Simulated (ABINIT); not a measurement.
# MnCo (Pm-3m) in ABINIT: single point with PBE

Aim: the single point of MnCo with PBE.

Everything below comes from runs of ABINIT 10.8.3 (patched build). Logs are shortened: lines on timing, memory, paths and dates and some standing lists are left out, and cuts for length are marked. The log counts tension as positive stress, the text compression.

### 1 The crystal as given

The structure is cubic, space group Pm-3m (No. 221). The conventional cell has a = 2.854 Å, b = 2.854 Å, c = 2.854 Å, α = 90.00°, β = 90.00°, γ = 90.00°. Around Co (site symmetry m-3m) lie 8 Mn at 2.47 Å. Mn (site symmetry m-3m) is surrounded by 8 Co at 2.47 Å.

The cell comes from a database or a generator and needn't be the stable form of this composition.

### 2 Single point, PBE, collinear spin, ferromagnetic start

Input file run.abi:

```
# Pseudopotentials
pp_dirpath "./"
pseudos "Co.GGA_PBE-JTH.xml, Mn.GGA_PBE-JTH.xml"

# Structure
acell 3*1.0
rprim
     5.3925224692     0.0000000000     0.0000000000
     0.0000000000     5.3925224692     0.0000000000
     0.0000000000     0.0000000000     5.3925224692
ntypat 2
znucl 27 25
natom 2
typat 1 2
xred
     0.5000000000     0.5000000000     0.5000000000
     0.0000000000     0.0000000000     0.0000000000

# Plane-wave basis
ecut 26.0
pawecutdg 48.0
pawxcdev 0

# k points
kptopt 1
ngkpt 9 9 9
nshiftk 1
shiftk 0.0 0.0 0.0

# Exchange and correlation
ixc 11

# Bands and occupations
nband 22
occopt 3
tsmear 0.05 eV

# Spin
nsppol 2
spinat
     0.0000000000     0.0000000000     5.0000000000
     0.0000000000     0.0000000000     5.0000000000

# SCF cycle
nstep 100
tolvrs 1.0e-9

# Output
iomode 3
prtwf 0
prteig 0
prtebands 0
enunit 1
prtden 1
prtvha 1
prtvclmb 1
prtpot 1
```

Potentials or basis: JTH PAW PBE v2.0.

Started as:

```bash
abinit run.abi > log 2>&1
```

run.abo:

```text
.Version 10.8.3 of ABINIT
 Symmetries : space group Pm -3 m (#221); Bravais cP (primitive cubic)
================================================================================
 Values of the parameters that define the memory need of the present run
     intxc =       0    ionmov =       0      iscf =      17    lmnmax =      18
     lnmax =       6     mgfft =      27  mpssoang =       3    mqgrid =    3001
     natom =       2  nloc_mem =       2    nspden =       2   nspinor =       1
    nsppol =       2      nsym =      48    n1xccc =       1    ntypat =       2
    occopt =       3   xclevel =       2
       mpw =        1007          nfft =       19683          nkpt =          35
 PAW method is used; the additional fine FFT grid is defined by:
   mgfftf=        36    nfftf =     46656
================================================================================
================================================================================

--------------------------------------------------------------------------------
------------- Echo of variables that govern the present computation ------------
--------------------------------------------------------------------------------
 -outvars: echo values of preprocessed input variables --------
            acell      1.0000000000E+00  1.0000000000E+00  1.0000000000E+00 Bohr
              amu      5.89332000E+01  5.49380500E+01
             ecut      2.60000000E+01 Hartree
           enunit           1
              ixc          11
         kptrlatt        9    0    0      0    9    0      0    0    9
          kptrlen      4.85327022E+01
            natom           2
            nband          22
            ngfft          27      27      27
          ngfftdg          36      36      36
             nkpt          35
           nspden           2
           nsppol           2
            nstep         100
             nsym          48
           ntypat           2
           occopt           3
        pawecutdg      4.80000000E+01 Hartree
         pawxcdev           0
        prtebands           0
           prteig           0
           prtpot           1
         prtvclmb           1
           prtvha           1
            prtwf           0
            rprim      5.3925224692E+00  0.0000000000E+00  0.0000000000E+00
                       0.0000000000E+00  5.3925224692E+00  0.0000000000E+00
                       0.0000000000E+00  0.0000000000E+00  5.3925224692E+00
          spgroup         221
           spinat      0.0000000000E+00  0.0000000000E+00  5.0000000000E+00
                       0.0000000000E+00  0.0000000000E+00  5.0000000000E+00
           tolvrs      1.00000000E-09
           tsmear      1.83746611E-03 Hartree
            typat      1  2
           useylm           1
           xangst      1.4267999990E+00  1.4267999990E+00  1.4267999990E+00
                       0.0000000000E+00  0.0000000000E+00  0.0000000000E+00
            xcart      2.6962612346E+00  2.6962612346E+00  2.6962612346E+00
                       0.0000000000E+00  0.0000000000E+00  0.0000000000E+00
             xred      5.0000000000E-01  5.0000000000E-01  5.0000000000E-01
                       0.0000000000E+00  0.0000000000E+00  0.0000000000E+00
            znucl       27.00000   25.00000

================================================================================

 chkinp: Checking input parameters for consistency.

================================================================================
== DATASET  1 ==================================================================

--- !DatasetInfo
iteration_state: {dtset: 1, }
dimensions: {natom: 2, nkpt: 35, mband: 22, nsppol: 2, nspinor: 1, nspden: 2, mpw: 1007, }
cutoff_energies: {ecut:  26.0, pawecutdg:  48.0, }
electrons: {nelect:   3.20000000E+01, charge:   0.00000000E+00, occopt:   3.00000000E+00, tsmear:   1.83746611E-03, }
meta: {optdriver: 0, ionmov: 0, optcell: 0, iscf: 17, paral_kgb: 0, }
...

 Exchange-correlation functional for the present dataset will be:
  GGA: Perdew-Burke-Ernzerhof functional - ixc=11
  J.P.Perdew, K.Burke, M.Ernzerhof, PRL 77, 3865 (1996)

 Real(R)+Recip(G) space primitive vectors, cartesian coordinates (Bohr,Bohr^-1):
 R(1)=  5.3925225  0.0000000  0.0000000  G(1)=  0.1854420  0.0000000  0.0000000
 R(2)=  0.0000000  5.3925225  0.0000000  G(2)=  0.0000000  0.1854420  0.0000000
 R(3)=  0.0000000  0.0000000  5.3925225  G(3)=  0.0000000  0.0000000  0.1854420
[... 80 lines left out ...]
lattice_volume:   1.5681077E+02
convergence: {deltae: -7.390E-13, res2:  2.470E-10, residm:  5.146E-05, diffor: null, }
etotal    :  -2.51229496E+02
entropy   :   0.00000000E+00
fermie    :   4.15092880E-01
cartesian_stress_tensor: # hartree/bohr^3
- [ -1.21667786E-05,   0.00000000E+00,   0.00000000E+00, ]
- [  0.00000000E+00,  -1.21667786E-05,   0.00000000E+00, ]
- [  0.00000000E+00,   0.00000000E+00,  -1.21667786E-05, ]
pressure_GPa:   3.5796E-01
xred      :
- [  5.0000E-01,   5.0000E-01,   5.0000E-01, Co]
- [  0.0000E+00,   0.0000E+00,   0.0000E+00, Mn]
cartesian_forces: # hartree/bohr
- [ -0.00000000E+00,  -0.00000000E+00,  -0.00000000E+00, ]
- [ -0.00000000E+00,  -0.00000000E+00,  -0.00000000E+00, ]
force_length_stats: {min:   0.00000000E+00, max:   0.00000000E+00, mean:   0.00000000E+00, }
...

 Integrated electronic and magnetization densities in atomic spheres:
 ------------------------------------------------------------------------------------------------------------
 Radius=ratsph(iatom), smearing ratsm=  0.0000. Diff(up-dn)=approximate z local magnetic moment.
    Atom    Radius    up_density   dn_density  Total(up+dn)  Diff(up-dn)
    1 Co   2.10903     8.407005     7.164215     15.571220     1.242791
    2 Mn   2.11192     7.998739     5.227731     13.226471     2.771008
 ------------------------------------------------------------------------------------------------------------
  Sum:                16.405745    12.391946     28.797691     4.013798
 Total magnetization (from the atomic spheres):                4.013798
 Total magnetization (exact up - dn):                          4.030238

================================================================================

 ----iterations are completed or convergence reached----

 Mean square residual over all n,k,spin=   35.218E-09; max=  51.455E-06
 reduced coordinates (array xred) for    2 atoms
       0.500000000000      0.500000000000      0.500000000000
       0.000000000000      0.000000000000      0.000000000000
 rms dE/dt=  0.0000E+00; max dE/dt=  0.0000E+00; dE/dt below (all hartree)
    1       0.000000000000      0.000000000000      0.000000000000
    2       0.000000000000      0.000000000000      0.000000000000

 cartesian coordinates (angstrom) at end:
    1      1.42679999902355     1.42679999902355     1.42679999902355
    2      0.00000000000000     0.00000000000000     0.00000000000000

 cartesian forces (hartree/bohr) at end:
    1     -0.00000000000000    -0.00000000000000    -0.00000000000000
    2     -0.00000000000000    -0.00000000000000    -0.00000000000000
 frms,max,avg= 0.0000000E+00 0.0000000E+00   0.000E+00  0.000E+00  0.000E+00 h/b

 cartesian forces (eV/Angstrom) at end:
    1     -0.00000000000000    -0.00000000000000    -0.00000000000000
    2     -0.00000000000000    -0.00000000000000    -0.00000000000000
 frms,max,avg= 0.0000000E+00 0.0000000E+00   0.000E+00  0.000E+00  0.000E+00 e/A
 length scales=  1.000000000000  1.000000000000  1.000000000000 bohr
              =  0.529177210544  0.529177210544  0.529177210544 angstroms
 Fermi (or HOMO) energy (eV) =  11.29525   Average Vxc (eV)= -12.64387
 Eigenvalues (   eV  ) for nkpt=  35  k points, SPIN UP:
 kpt#   1, nband= 22, wtk=  0.00137, kpt=  0.0000  0.0000  0.0000 (reduced coord)
 -84.34545  -69.12496  -47.58931  -47.58931  -47.58931  -37.80196  -37.80196  -37.80196
   2.76203    6.51973    6.51973    9.13441    9.13441    9.13441   10.25153   10.25153
  11.56559   11.56559   11.56559   20.83412   20.83412   20.83412
 prteigrs : prtvol=0 or 1, do not print more k-points.

 Eigenvalues (   eV  ) for nkpt=  35  k points, SPIN DOWN:
 kpt#   1, nband= 22, wtk=  0.00137, kpt=  0.0000  0.0000  0.0000 (reduced coord)
 -82.80029  -65.98850  -46.08782  -46.08782  -46.08782  -34.73217  -34.73217  -34.73217
   3.03374    8.21591    8.21591   10.42095   10.42095   10.42095   12.88038   12.88038
  13.78544   13.78544   13.78544   21.19003   21.19003   21.19003
 prteigrs : prtvol=0 or 1, do not print more k-points.

--- !EnergyTerms
iteration_state     : {dtset: 1, }
comment             : Components of total free energy in Hartree
kinetic             :  2.44929740979940E+01
hartree             :  5.55214327177118E+01
xc                  : -6.91069756526807E+00
Ewald energy        : -1.73143297949427E+02
psp_core            :  9.17522419771221E+00
local_psp           : -1.77567037488454E+02
PAW spherical_terms :  1.72024088141311E+01
internal            : -2.51228993175600E+02
'-kT*entropy'       : -5.01200075727797E-04
total_energy        : -2.51229494375675E+02
total_energy_eV     : -6.83630280783901E+03
...

--- !EnergyTermsDC
iteration_state     : {dtset: 1, }
comment             : '"Double-counting" decomposition of free energy'
band_energy         : -2.41555412787991E+01
Ewald energy        : -1.73143297949427E+02
psp_core            :  9.17522419771221E+00
xc_dc               : -5.34319609431409E+01
PAW spherical_terms : -9.67341881028536E+00
internal            : -2.51228994783940E+02
'-kT*entropy'       : -5.01200075727797E-04
total_energy_dc     : -2.51229495984015E+02
total_energy_dc_eV  : -6.83630285160417E+03
...

--- !EnergyTermsWithPAWCore
iteration_state     : {dtset: 1, }
comment             : 'Components of total free energy, including PAW core contributions'
Total energy        : -2.55209052638891E+03
Total energy DC     : -2.55209052799725E+03
Total energy (eV)   : -6.94459210482776E+04
Total energy DC (eV): -6.94459210920427E+04
...

 Cartesian components of stress tensor (hartree/bohr^3)
  sigma(1 1)= -1.21667786E-05  sigma(3 2)=  0.00000000E+00
  sigma(2 2)= -1.21667786E-05  sigma(3 1)=  0.00000000E+00
  sigma(3 3)= -1.21667786E-05  sigma(2 1)=  0.00000000E+00

-Cartesian components of stress tensor (GPa)         [Pressure=  3.5796E-01 GPa]
- sigma(1 1)= -3.57958985E-01  sigma(3 2)=  0.00000000E+00
- sigma(2 2)= -3.57958985E-01  sigma(3 1)=  0.00000000E+00
- sigma(3 3)= -3.57958985E-01  sigma(2 1)=  0.00000000E+00

== END DATASET(S) ==============================================================
================================================================================

 -outvars: echo values of variables after computation  --------
            acell      1.0000000000E+00  1.0000000000E+00  1.0000000000E+00 Bohr
           etotal     -2.5122949598E+02
            fcart     -0.0000000000E+00 -0.0000000000E+00 -0.0000000000E+00
                      -0.0000000000E+00 -0.0000000000E+00 -0.0000000000E+00
            rprim      5.3925224692E+00  0.0000000000E+00  0.0000000000E+00
                       0.0000000000E+00  5.3925224692E+00  0.0000000000E+00
                       0.0000000000E+00  0.0000000000E+00  5.3925224692E+00
           strten     -1.2166778598E-05 -1.2166778598E-05 -1.2166778598E-05
                       0.0000000000E+00  0.0000000000E+00  0.0000000000E+00
           xangst      1.4267999990E+00  1.4267999990E+00  1.4267999990E+00
                       0.0000000000E+00  0.0000000000E+00  0.0000000000E+00
             xred      5.0000000000E-01  5.0000000000E-01  5.0000000000E-01
                       0.0000000000E+00  0.0000000000E+00  0.0000000000E+00
 Calculation completed.
```

It took 67 s on 1 thread of Arm Neoverse V2, shared host; peak memory 0.16 GiB.

Results:

```yaml
Free_energy: -6836.3029 eV
Pressure: 0.4 GPa
Band_gap_on_the_k_mesh: none (metal or under the smearing width)
Net_moment: 4.03 μB per cell
Site_moments: Co +1.24; Mn +2.77 μB
Valence_electrons_inside_the_program's_atomic_spheres: Co 15.57; Mn 13.23
```

### 3 The reference run

An earlier run on the cell as given: functional PBE; potentials or basis JTH PAW PBE v2.0; cutoff 707 eV; k mesh 9 × 9 × 9; occupations fermi-dirac, width 0.05 eV; collinear spin, ferromagnetic start; starting moments [2.0, 4.0] μB.

- Pressure: 0.4 GPa
- Band gap on the k mesh: none (metal or under the smearing width)
- Net moment: 4.03 μB per cell
- Site moments: Co +1.24; Mn +2.77 μB
- Valence electrons inside the program's atomic spheres: Co 15.57; Mn 13.23
